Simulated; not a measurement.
# Al2Cl2F: one candidate of a structure search, part 3 of 3

Aim: relax a trial structure of Al2Cl2F and see where it ends.

DFT PBE, scalar-relativistic, plane waves, PAW. Earlier steps stand in the parts before.

### Step 5. Spin check on a coarse mesh

File input.yaml:

```yaml
crystal:
  lattice:
    - [3.8029391654, 0.0, 0.0]
    - [-1.9014695827, 3.2934419263, 0.0]
    - [0.0, 0.0, 8.7271827457]
  atoms:
    - { symbol: Al, position: [0.3333333333, 0.6666666667, 0.1207673029] }
    - { symbol: Al, position: [0.6666666667, 0.3333333333, 0.8792326971] }
    - { symbol: Cl, position: [0.3333333333, 0.6666666667, 0.7047903516] }
    - { symbol: Cl, position: [0.6666666667, 0.3333333333, 0.2952096484] }
    - { symbol: F, position: [0.0, 0.0, 0.0], spin: 1.0 }
basis:
  ecutwfc: 420
kpoints:
  mp_grid: { grid: [6, 6, 2] }
hamiltonian:
  xc: pbe
scf:
  occupations: { method: gaussian, width: 0.1 }
  lower_state_search: "off"
output:
  forces: true
  stress: true
  eigenvalues: true
  populations: true
magnetization:
  spin_polarized: true
```

On the command line:

```
$ dft run input.yaml --threads 1 --pin off --max-ram 2560MiB --backend cpu --events-out ev --progress --plain --runs-dir out
```

Output (excerpt; [...] marks lines left out):

```text
[...]
SCF converged after 18 iterations
Magnetization: 0.0001 μB (13.5000 up, 13.5000 down)
Absolute magnetization: 0.0001 μB (∫|ρ↑−ρ↓|, with the PAW one-centre terms)
Spin contamination: 0.0000 ħ² per cell (⟨S²⟩ above its minimum at these occupations)
[...]
  k-point 0 ↑: bands = ["-20.2502", "-12.1937", "-12.1470", "-2.7466", "-2.2999", "-1.9841", "-1.9841", "0.0075", "0.4544", "0.4544", "0.5195", "0.5195", "1.5420", "4.8024", "5.7799", "7.9087", "7.9087", "9.8426", "9.8426"]
[...]
--- Löwdin populations: 5 sites ---
  site symbol       q [e]    m [muB]
     0     Al      2.5010     0.0000
     1     Al      2.5010     0.0000
     2     Cl      7.1897     0.0000
     3     Cl      7.1897     0.0000
     4      F      7.4516     0.0000
  spilling = 0.006189 (of n_electrons = 27.000000)
```

It took 13 s on 1 thread of Intel Xeon at 2.70GHz, shared host; peak memory 0.39 GiB.

Per atom:

```tsv
atom	Löwdin electrons
Al1	2.50
Al2	2.50
Cl3	7.19
Cl4	7.19
F5	7.45
```

The Löwdin counts miss 0.17 of the 27 electrons, which the atomic orbitals do not span, so they are no charges.

The same cell is solved with trial moments on F. The largest site moment that stays is 0.00 μB and the cell's total 0.00 μB. The workflow keeps spin only above 0.25 μB on a site, so the next run goes without spin.

### Step 6. Final relaxation

The end of the coarse run is made exact in the group found at a tolerance of 0.06 Å and reduced to its primitive cell.

File input.yaml:

```yaml
crystal:
  lattice:
    - [3.8029391654, 0.0, 0.0]
    - [-1.9014695827, 3.2934419263, 0.0]
    - [0.0, 0.0, 8.7271827457]
  atoms:
    - { symbol: Al, position: [0.3333333333, 0.6666666667, 0.1207673029] }
    - { symbol: Al, position: [0.6666666667, 0.3333333333, 0.8792326971] }
    - { symbol: Cl, position: [0.3333333333, 0.6666666667, 0.7047903516] }
    - { symbol: Cl, position: [0.6666666667, 0.3333333333, 0.2952096484] }
    - { symbol: F, position: [0.0, 0.0, 0.0] }
basis:
  ecutwfc: 420
kpoints:
  mp_grid: { grid: [12, 12, 4] }
hamiltonian:
  xc: pbe
scf:
  occupations: { method: gaussian, width: 0.1 }
output:
  forces: true
  stress: true
  eigenvalues: true
  write_density: true
  write_potential: true
  elf: true
  volumetric_format: npy
relax:
  adjacent_minimum: "off"
  f_tol: 0.01
  max_steps: 80
  cell: { stress_tol: 0.05 }
```

On the command line:

```
$ dft run input.yaml --threads 1 --pin off --max-ram 2560MiB --backend cpu --events-out ev --progress --plain --runs-dir out
```

Output:

```text
Warning: RAYON_NUM_THREADS=1 ignored (pool sized by the plan → 1); use --threads N
[... 10 set-up lines as earlier in the session ...]
Crystal: 5 atoms, lattice volume = 109.306 Å³
Basis set: ecut = 420 eV, 2165 PW (Γ), exchange–correlation on 54×54×120 points (8 copies of the dense FFT grid, shifted against one another)
Bands: 19, of which v1, the nominal top of the filled ones, is band 14 counted from 1 (13 counted from 0)
[... 1 set-up line as earlier in the session ...]
Space group: P-3m1 (ITA 164), of the structure as read, at distance tolerance 4.8e-5 Å
k-points: 69 of 576
[... 10 set-up lines as earlier in the session ...]
SCF iter   1: F=—  HF=-4044.201018 eV  |F-HF|=—  |Δ(HF+E_count)|=         —  Δρ=7.82e-3  dr2=6.44e-2  ethr=1.77e-3  ⟨swp⟩=6.1  Hψ=7098  notcnv=0
preconditioner: auto → LDOS  [metal: Δε(μ)=0.017 eV  Ē_g=10.198 eV  σ=0.100 eV  W_gap=0.09  n_scr=24 (ndim 8)  ℏωp=17.8 eV  f_vac=0.086  D(μ)=2.53/eV (n_scr^D=22)  β→1.0]
SCF iter   2: F=—  HF=-4044.192581 eV  |F-HF|=—  |Δ(HF+E_count)|=   8.44e-3  Δρ=3.38e-3  dr2=1.43e-2  ethr=2.38e-4  ⟨swp⟩=3.0  Hψ=2743  notcnv=0  defer=68
SCF iter   3: F=—  HF=-4044.193869 eV  |F-HF|=—  |Δ(HF+E_count)|=   1.29e-3  Δρ=2.45e-3  dr2=7.74e-3  ethr=5.28e-5  ⟨swp⟩=2.1  Hψ=1813  notcnv=0  defer=68
SCF iter   4: F=—  HF=-4044.191785 eV  |F-HF|=—  |Δ(HF+E_count)|=   2.08e-3  Δρ=6.91e-4  dr2=4.79e-4  ethr=2.87e-5  ⟨swp⟩=2.3  Hψ=2067  notcnv=0  defer=68
SCF iter   5: F=—  HF=-4044.191935 eV  |F-HF|=—  |Δ(HF+E_count)|=   1.50e-4  Δρ=1.14e-4  dr2=2.83e-5  ethr=1.77e-6  ⟨swp⟩=2.2  Hψ=2073  notcnv=0  defer=68
SCF iter   6: F=—  HF=-4044.191951 eV  |F-HF|=—  |Δ(HF+E_count)|=   1.61e-5  Δρ=3.95e-5  dr2=4.74e-6  ethr=1.05e-7  ⟨swp⟩=2.2  Hψ=1807  notcnv=0  defer=69
SCF iter   7: F=—  HF=-4044.191950 eV  |F-HF|=—  |Δ(HF+E_count)|=   6.47e-7  Δρ=1.20e-5  dr2=4.99e-7  ethr=1.76e-8  ⟨swp⟩=2.6  Hψ=1909  notcnv=0  defer=69
SCF iter   8: F=-4044.191950 eV  HF=-4044.191950 eV  |F-HF|=1.12e-8  |Δ(HF+E_count)|=   8.15e-8  Δρ=4.35e-6  dr2=2.21e-8  ethr=3.70e-10  ⟨swp⟩=14.1  Hψ=10527  notcnv=0
SCF 1 converged in 8 iterations: F = -4044.191950 eV  dr2 = 2.21e-8
relax step   1: F+E_penalty+E_count = -4044.19195026 eV  Δ(F+E_penalty+E_count) = +0.000e0 eV  max|allowed force component| = 9.536e-3 eV/Å  Δτ_max = 0.0000 Å  P = +0.042 GPa  Ω = 109.306 Å³  (8 SCF iters, dr2 threshold 1.00e-7 eV, accepted)
Crystal: 5 atoms, lattice volume = 109.774 Å³
[... 2 set-up lines as earlier in the session ...]
iter 1 solved again at ethr=6.16e-7 eV; its pass at ethr=3.10e-3 eV (dr2=1.66e-4 eV) is discarded
SCF iter   1: F=—  HF=-4044.191948 eV  |F-HF|=—  |Δ(HF+E_count)|=         —  Δρ=3.66e-4  dr2=1.37e-4  ethr=6.16e-7  ⟨swp⟩=3.0  Hψ=8093  notcnv=0
preconditioner: auto → LDOS  [metal: Δε(μ)=0.026 eV  Ē_g=10.155 eV  σ=0.100 eV  W_gap=0.14  n_scr=24 (ndim 8)  ℏωp=17.7 eV  f_vac=0.102  D(μ)=3.13/eV (n_scr^D=24)  β→1.0]
SCF iter   2: F=—  HF=-4044.191944 eV  |F-HF|=—  |Δ(HF+E_count)|=   3.70e-6  Δρ=1.08e-4  dr2=1.76e-5  ethr=5.08e-7  ⟨swp⟩=2.2  Hψ=2191  notcnv=0
SCF iter   3: F=—  HF=-4044.191971 eV  |F-HF|=—  |Δ(HF+E_count)|=   2.70e-5  Δρ=6.56e-5  dr2=7.91e-6  ethr=6.53e-8  ⟨swp⟩=2.4  Hψ=1985  notcnv=0
SCF iter   4: F=—  HF=-4044.191971 eV  |F-HF|=—  |Δ(HF+E_count)|=   8.46e-7  Δρ=3.93e-5  dr2=1.97e-6  ethr=2.93e-8  ⟨swp⟩=2.0  Hψ=1811  notcnv=0
SCF iter   5: F=—  HF=-4044.191970 eV  |F-HF|=—  |Δ(HF+E_count)|=   2.90e-7  Δρ=1.04e-5  dr2=1.29e-7  ethr=7.29e-9  ⟨swp⟩=2.7  Hψ=2377  notcnv=0
SCF iter   6: F=-4044.191970 eV  HF=-4044.191970 eV  |F-HF|=1.35e-8  |Δ(HF+E_count)|=   9.67e-9  Δρ=3.79e-6  dr2=2.01e-8  ethr=1.62e-10  ⟨swp⟩=8.2  Hψ=7895  notcnv=0
SCF 2 converged in 6 iterations: F = -4044.191970 eV  dr2 = 2.01e-8
relax step   2: F+E_penalty+E_count = -4044.19197032 eV  Δ(F+E_penalty+E_count) = -2.006e-5 eV  max|allowed force component| = 2.090e-3 eV/Å  Δτ_max = 0.0118 Å  P = +0.033 GPa  Ω = 109.774 Å³  energy of the carried Pulay correction = -3.451e-4 eV  (6 SCF iters, dr2 threshold 4.38e-8 eV, accepted)
Crystal: 5 atoms, lattice volume = 110.895 Å³
Basis set: ecut = 420 eV, 2201 PW (Γ), exchange–correlation on 54×54×120 points (8 copies of the dense FFT grid, shifted against one another)
iter 1 solved again at ethr=2.01e-6 eV; its pass at ethr=3.10e-3 eV (dr2=5.41e-4 eV) is discarded
SCF iter   1: F=—  HF=-4044.191468 eV  |F-HF|=—  |Δ(HF+E_count)|=         —  Δρ=7.37e-4  dr2=4.81e-4  ethr=2.01e-6  ⟨swp⟩=2.8  Hψ=8364  notcnv=0
preconditioner: auto → LDOS  [metal: Δε(μ)=0.025 eV  Ē_g=10.150 eV  σ=0.100 eV  W_gap=0.14  n_scr=24 (ndim 8)  ℏωp=17.6 eV  f_vac=0.113  D(μ)=3.08/eV (n_scr^D=24)  β→1.0]
SCF iter   2: F=—  HF=-4044.191472 eV  |F-HF|=—  |Δ(HF+E_count)|=   3.69e-6  Δρ=2.14e-4  dr2=6.90e-5  ethr=1.78e-6  ⟨swp⟩=2.2  Hψ=2020  notcnv=0
SCF iter   3: F=—  HF=-4044.191529 eV  |F-HF|=—  |Δ(HF+E_count)|=   5.71e-5  Δρ=1.14e-4  dr2=1.94e-5  ethr=2.56e-7  ⟨swp⟩=2.0  Hψ=1854  notcnv=0
SCF iter   4: F=—  HF=-4044.191527 eV  |F-HF|=—  |Δ(HF+E_count)|=   1.80e-6  Δρ=6.83e-5  dr2=5.59e-6  ethr=7.20e-8  ⟨swp⟩=2.7  Hψ=2214  notcnv=0
SCF iter   5: F=—  HF=-4044.191527 eV  |F-HF|=—  |Δ(HF+E_count)|=   2.61e-7  Δρ=3.20e-5  dr2=1.51e-6  ethr=2.07e-8  ⟨swp⟩=2.6  Hψ=2203  notcnv=0
SCF iter   6: F=—  HF=-4044.191527 eV  |F-HF|=—  |Δ(HF+E_count)|=   6.89e-8  Δρ=7.22e-6  dr2=5.80e-8  ethr=5.58e-9  ⟨swp⟩=2.6  Hψ=1996  notcnv=0
SCF iter   7: F=-4044.191527 eV  HF=-4044.191527 eV  |F-HF|=7.15e-9  |Δ(HF+E_count)|=   1.06e-8  Δρ=2.02e-6  dr2=9.32e-9  ethr=1.43e-10  ⟨swp⟩=8.1  Hψ=7783  notcnv=0
the search or the solves at the SCF's close seem to have found levels that the self-consistency loop had missed (the run counts 1). By its estimate they hold under 1e-12 electrons; where the run keeps them, the occupations were computed again with them
SCF 3 converged in 7 iterations: F = -4044.191527 eV  dr2 = 9.32e-9
relax step   3: F+E_penalty+E_count = -4044.19152653 eV  Δ(F+E_penalty+E_count) = +4.438e-4 eV  max|allowed force component| = 1.999e-2 eV/Å  Δτ_max = 0.0233 Å  P = -0.021 GPa  Ω = 110.895 Å³  energy of the carried Pulay correction = -1.154e-3 eV  (7 SCF iters, dr2 threshold 3.86e-8 eV, accepted)
[... 12 lines left out ...]
relax step   4: F+E_penalty+E_count = -4044.19132944 eV  Δ(F+E_penalty+E_count) = +1.971e-4 eV  max|allowed force component| = 1.097e-2 eV/Å  Δτ_max = 0.0116 Å  P = +0.016 GPa  Ω = 111.237 Å³  energy of the carried Pulay correction = -1.407e-3 eV  (7 SCF iters, dr2 threshold 2.50e-8 eV, accepted)
[... 10 lines left out ...]
relax step   5: F+E_penalty+E_count = -4044.19151761 eV  Δ(F+E_penalty+E_count) = -1.882e-4 eV  max|allowed force component| = 3.183e-4 eV/Å  Δτ_max = 0.0065 Å  P = +0.001 GPa  Ω = 111.026 Å³  energy of the carried Pulay correction = -1.253e-3 eV  (6 SCF iters, dr2 threshold 7.52e-9 eV, accepted)
[... 10 lines left out ...]
relax step   6: F+E_penalty+E_count = -4044.19308746 eV  Δ(F+E_penalty+E_count) = -1.570e-3 eV  max|allowed force component| = 3.545e-4 eV/Å  Δτ_max = 0.0000 Å  P = +0.029 GPa  Ω = 111.026 Å³  stress off target by 5.32e-2 GPa  SCF on the basis re-selected at this cell (its energy is not comparable with the rows above)  (6 SCF iters)
[... 12 lines left out ...]
relax step   7: F+E_penalty+E_count = -4044.19274548 eV  Δ(F+E_penalty+E_count) = +3.420e-4 eV  max|allowed force component| = 8.207e-4 eV/Å  Δτ_max = 0.0147 Å  P = +0.017 GPa  Ω = 111.683 Å³  energy of the carried Pulay correction = -4.832e-4 eV  (7 SCF iters, dr2 threshold 7.07e-9 eV, accepted)
[... 12 lines left out ...]
relax step   8: F+E_penalty+E_count = -4044.19254053 eV  Δ(F+E_penalty+E_count) = +2.049e-4 eV  max|allowed force component| = 3.001e-4 eV/Å  Δτ_max = 0.0059 Å  P = +0.003 GPa  Ω = 111.973 Å³  energy of the carried Pulay correction = -7.033e-4 eV  (8 SCF iters, accepted)
iter 1 solved again at ethr=3.77e-7 eV; its pass at ethr=3.10e-3 eV (dr2=1.02e-4 eV) is discarded
SCF iter   1: F=—  HF=-4044.193144 eV  |F-HF|=—  |Δ(HF+E_count)|=         —  Δρ=4.87e-5  dr2=3.37e-7  ethr=3.77e-7  ⟨swp⟩=3.3  Hψ=11023  notcnv=0
preconditioner: auto → LDOS  [metal: Δε(μ)=0.025 eV  Ē_g=10.152 eV  σ=0.100 eV  W_gap=0.14  n_scr=24 (ndim 8)  ℏωp=17.5 eV  f_vac=0.123  D(μ)=3.12/eV (n_scr^D=24)  β→1.0]
SCF iter   2: F=—  HF=-4044.193265 eV  |F-HF|=—  |Δ(HF+E_count)|=   1.20e-4  Δρ=8.95e-6  dr2=3.23e-8  ethr=1.25e-9  ⟨swp⟩=2.0  Hψ=2251  notcnv=0
SCF iter   3: F=—  HF=-4044.193265 eV  |F-HF|=—  |Δ(HF+E_count)|=   2.26e-9  Δρ=1.32e-6  dr2=9.74e-10  ethr=1.20e-10  ⟨swp⟩=2.0  Hψ=2161  notcnv=0
SCF iter   4: F=—  HF=-4044.193265 eV  |F-HF|=—  |Δ(HF+E_count)|=   1.68e-9  Δρ=3.26e-7  dr2=1.37e-10  ethr=3.61e-12  ⟨swp⟩=2.0  Hψ=2249  notcnv=0
SCF iter   5: F=-4044.193265 eV  HF=-4044.193265 eV  |F-HF|=5.00e-12  |Δ(HF+E_count)|=  2.41e-11  Δρ=8.56e-8  dr2=1.09e-11  ethr=1.00e-12  ⟨swp⟩=7.5  Hψ=7204  notcnv=0
SCF 9 converged in 5 iterations: F = -4044.193265 eV  dr2 = 1.09e-11
relax step   9: F+E_penalty+E_count = -4044.19326466 eV  Δ(F+E_penalty+E_count) = -7.241e-4 eV  max|allowed force component| = 2.654e-4 eV/Å  Δτ_max = 0.0000 Å  P = +0.010 GPa  Ω = 111.973 Å³  stress off target by 2.02e-2 GPa  SCF on the basis re-selected at this cell (its energy is not comparable with the rows above)  (5 SCF iters)
basis re-selected at this cell: Δ(F+E_penalty+E_count) = -7.241e-4 eV, ΔP = +0.006 GPa vs the last step (what re-selecting the basis moved, of the pressure what is left beyond the Pulay correction that the steps carried, after the strain that the cell walked since its last selection, with what the two solves' SCF thresholds leave and, on support functions, any second-order correction that the steps lacked; it is no measure of the basis error at this ecutwfc). This SCF's stress stands 2.02e-2 GPa from its target on what of the cell is left free (relax.cell.stress_tol is 5.00e-2 GPa) and its largest allowed force component is 2.65e-4 eV/Å (relax.f_tol is 1.00e-2 eV/Å): within both
SCF converged after 5 iterations
Free energy (F): -4044.193265 eV
Harris-Foulkes:  -4044.193265 eV  (|F-HF|=5.00e-12)
Internal energy: -4044.177637 eV  (E = F + TS)
E sigma→0 (E₀):  -4044.185451 eV
Entropy (-TS):   -0.015628 eV (-3.126 meV/atom)
Fermi energy:    4.084208 eV
--- Per-component energies (eV) ---
  E_band       = -106.121357
  E_kinetic    = 566.935925
  E_local      = -1576.952290  (includes V_loc(G=0)·N_el)
  E_nonlocal   = 152.116733
  E_hartree    = 608.553206
  E_xc         = -370.071193
  E_vxc        = -399.610202  (∫ρ·V_xc dr)
  E_paw        = -2452.260555  (= ΣΔE_a)
  E_vpaw       = -65.720109  (= ΣTr[D̂ρ^β])
  E_aug_tail   = 0.002226  (compensation charges beyond the density's cutoff)
  E_ewald      = -972.501688
  E_smearing   = -0.015628  (= −TS)
  E_closure    = -0.000000  (closes the sum)
  Σ components = -4044.193265   (vs F -4044.193265, Δ=0.00e0)
--- Forces (eV/Å), atoms counted from 1 ---
  atom   1  Al    -0.00000000    -0.00000000    -0.00005575
  atom   2  Al    -0.00000000     0.00000000     0.00005575
  atom   3  Cl     0.00000000     0.00000000    -0.00026539
  atom   4  Cl     0.00000000    -0.00000000     0.00026539
  atom   5  F      0.00000000    -0.00000000     0.00000000
  max |Σ_I F_I| component: 2.78e-17 eV/Å
--- Stress (GPa, compression-positive) ---
        0.004444      -0.000000      -0.000000
        0.000000       0.004444       0.000000
       -0.000000       0.000000       0.020168
  P = ⅓ Tr σ = 0.0097 GPa (0.097 kbar)
--- Band table (eV; the first three rows and the last of 69) ---
  k-point 0: bands = ["-20.4654", "-12.4011", "-12.3737", "-2.9762", "-2.4978", "-2.1991", "-2.1991", "-0.2510", "0.2468", "0.2468", "0.3004", "0.3004", "1.3583", "4.5518", "5.5637", "7.6912", "7.6912", "9.6397", "9.6397"]
  k-point 1: bands = ["-20.4654", "-12.4046", "-12.3703", "-3.0043", "-2.4344", "-2.1990", "-2.1990", "-0.3917", "0.2537", "0.2537", "0.2934", "0.2934", "1.5411", "4.4016", "5.6369", "7.6877", "7.6877", "9.6609", "9.6609"]
  k-point 2: bands = ["-20.4654", "-12.4074", "-12.3674", "-3.0280", "-2.3725", "-2.1988", "-2.1988", "-0.5187", "0.2649", "0.2649", "0.2819", "0.2819", "1.7155", "4.2547", "5.6984", "7.6841", "7.6841", "9.6013", "9.6824"]
  k-point 68: bands = ["-20.3901", "-11.9953", "-11.9953", "-3.6270", "-3.6270", "-2.5222", "-1.5880", "-1.5880", "-1.1097", "-0.6599", "-0.2835", "-0.2835", "3.9301", "3.9301", "6.2407", "7.1779", "7.1779", "8.7869", "10.4757"]
--- Relaxed structure (7 steps of the walk, 7 accepted, 2 SCFs on fresh bases) ---
  F+E_penalty+E_count = -4044.19326466 eV   max|allowed force component| = 2.654e-4 eV/Å   (the final SCF, on the basis selected at the relaxed cell)
  cell:  # Å, volume = 111.9729 Å³
    - [3.801354727907831, -4.084893861767115e-34, -4.901872634120535e-33]
    - [-1.9006773639539154, 3.2920697631642635, 3.0272536327177916e-18]
    - [-4.687113529541449e-33, 8.021819197541013e-18, 8.94758116704502]
  atoms:
    - { symbol: Al, position: [0.33333333333333337, 0.6666666666666667, 0.11780751623366485] }
    - { symbol: Al, position: [0.6666666666666667, 0.33333333333333337, 0.8821924837663353] }
    - { symbol: Cl, position: [0.33333333333333337, 0.6666666666666667, 0.7117582420055468] }
    - { symbol: Cl, position: [0.6666666666666667, 0.33333333333333337, 0.2882417579944533] }
    - { symbol: F, position: [-5.817592096990646e-34, -1.304053288961282e-33, 3.9754489542035285e-20] }
```

Run time: 2.1 min. Hardware: 1 thread of Intel Xeon at 2.70GHz, shared host; peak memory 0.47 GiB.

The steps of the relaxation:

```
step  E - E(step 1) (eV/cell)  largest force component (eV/Å)  pressure (GPa)  volume (Å³)
   1                   0.0000                          0.0095            0.04       109.31
   2                   0.0000                          0.0021            0.03       109.77
   3                   0.0004                          0.0200           -0.02       110.90
   4                   0.0006                          0.0110            0.02       111.24
   5                   0.0004                          0.0003            0.00       111.03
   6                  -0.0011                          0.0004            0.03       111.03
   7                  -0.0008                          0.0008            0.02       111.68
   8                  -0.0006                          0.0003            0.00       111.97
   9                  -0.0013                          0.0003            0.01       111.97
```

Step 1 is the start. Steps 6, 9 each repeat the geometry before them on a plane-wave basis chosen anew, so the energy can jump there without any move.

|  | before | after | change |
| --- | --- | --- | --- |
| a (Å) | 3.803 | 3.801 | 0.0 % |
| b (Å) | 3.803 | 3.801 | 0.0 % |
| c (Å) | 8.727 | 8.948 | +2.5 % |
| volume (Å³/atom) | 21.86 | 22.39 | +2.4 % |
| shortest distance (Å) | 2.435 | 2.435 | 0.0 % |
| space group (0.01 Å) | P-3m1 | P-3m1 | same |

Forces and stress were held to the start's 12 operations: a distortion of lower symmetry was not tested.

Density in a lattice plane of the grid's cell (edges 3.80 and 8.95 Å, at 0.333 of the third edge), which holds Al and Cl.

Ten even steps from ' ' (0.01 e/Å³) to '@' (1.75 e/Å³):
```
          ..    ....
                    
                    
                    
........            
........            
  ....              
                    
                    
                    
                    
          ..::::..  
        ..++@@@@**::
..      ::%%++::@@==
..      ::##@@##@@--
        ..--++++--..
            ......  
                    
  ....              
  ....      ....    
```
Columns run along the first of these edges and rows up along the second, over one cell in 10 and 20 even steps from the bottom left corner. Atoms in the plane (fractional): Al at (0.67, 0.88), Cl at (0.67, 0.29).

ELF in the same plane.

Ten even steps from '0' (0.00) to '9' (0.88):
```
2111487686
2001544636
2111542326
3444464355
6776422223
6887410003
6786300002
3554100001
0111000000
0000000100
0000256653
3002699997
6004899999
6104996499
6104897699
3223689997
2333235542
2332211111
2222223432
1221269973
```
Columns run along the first of these edges and rows up along the second, over one cell in 10 and 20 even steps from the bottom left corner. Atoms in the plane (fractional): Al at (0.67, 0.88), Cl at (0.67, 0.29).

Both are smooth fields of the valence electrons: close to the nuclei they are not physical.

The highest ELF values outside the cores: 0.90 beside Cl, off the lines to its neighbours, 0.8 Å from Cl; 0.88 in the shell around Cl, 0.8 Å from Cl; 0.85 beside Al, off the lines to its neighbours, 1.1 Å from Al.

### Step 7. Changed: preconditioner kerker_dos, eigensolver.kind davidson

Edit input.yaml of step 6 so:

```diff
@@ -19,10 +19,8 @@
   occupations: { method: gaussian, width: 0.1 }
+  mixing: { preconditioner: kerker_dos }
+  eigensolver: { kind: davidson }
 output:
   forces: true
+  eigenvalues: true
   stress: true
-  eigenvalues: true
-  write_density: true
-  write_potential: true
-  elf: true
-  volumetric_format: npy
 relax:
```

On the command line:

```
$ dft run input.yaml --threads 1 --pin off --max-ram 2560MiB --backend cpu --events-out ev --progress --plain --runs-dir out
```

Output (excerpt; [...] marks lines left out):

```text
Warning: RAYON_NUM_THREADS=1 ignored (pool sized by the plan → 1); use --threads N
[...]
[... 5 set-up lines as earlier in the session ...]
[...]
Crystal: 5 atoms, lattice volume = 109.306 Å³
[...]
    - [3.5153351471560865e-33, 8.012068716558661e-18, 8.94736397564306]
  atoms:
    - { symbol: Al, position: [0.3333333333333333, 0.6666666666666666, 0.11781171994733572] }
    - { symbol: Al, position: [0.6666666666666666, 0.3333333333333333, 0.8821882800526643] }
    - { symbol: Cl, position: [0.3333333333333333, 0.6666666666666666, 0.7117507475214575] }
    - { symbol: Cl, position: [0.6666666666666666, 0.3333333333333333, 0.2882492524785425] }
    - { symbol: F, position: [7.1698868045723234e-34, -4.00572422842367e-34, 1.987724477101764e-20] }
```

Run time: 1.8 min. Hardware: 1 thread of Intel Xeon at 2.70GHz, shared host; peak memory 0.43 GiB.

```tsv
run	ending	energy change	pressure (GPa)	gap (eV)	force (eV/Å)	cycles	time
step 6	converged	0	0.0	0.00	0.00	-	2.1 min
variant	converged	0.0 meV/atom	0.0	0.00	0.00	-	1.8 min
```

Same state: the changed mixing and solver leaves the energy within 0.5 meV/atom.

### Step 8. What came out

What follows sums up all 3 parts. Changes of volume or cell count from the first structure of part 1.

| quantity | value |
| --- | --- |
| symmetry at the end (tolerance 0.05 Å) | space group P-3m1 (No. 164) |
| conventional cell | a = 3.801 Å, b = 3.801 Å, c = 8.948 Å, α = 90.00°, β = 90.00°, γ = 120.00° |
| volume | 22.39 Å³/atom |
| energy over the elements (uncorrected; H, N, O, F and Cl as molecules) | -0.94 eV/atom |
| gap on the mesh | none (metal) |

**Reading.** The space group P-3m1 (No. 164) is kept, and the volume per atom grows by 25.1 % from the first guess. A negative formation energy is needed for stability but isn't enough; other structures and compounds were not set against it here. No finished test with a distortion of lower symmetry is shown, so the end may be a saddle point. A spin-polarised run here lost its starting moments, which speaks against magnetism, though one start doesn't rule it out. Layers here are held mostly by dispersion, which this level lacks, so their spacing and the stiffness across them are unreliable there. Other magnetic orders were not searched.
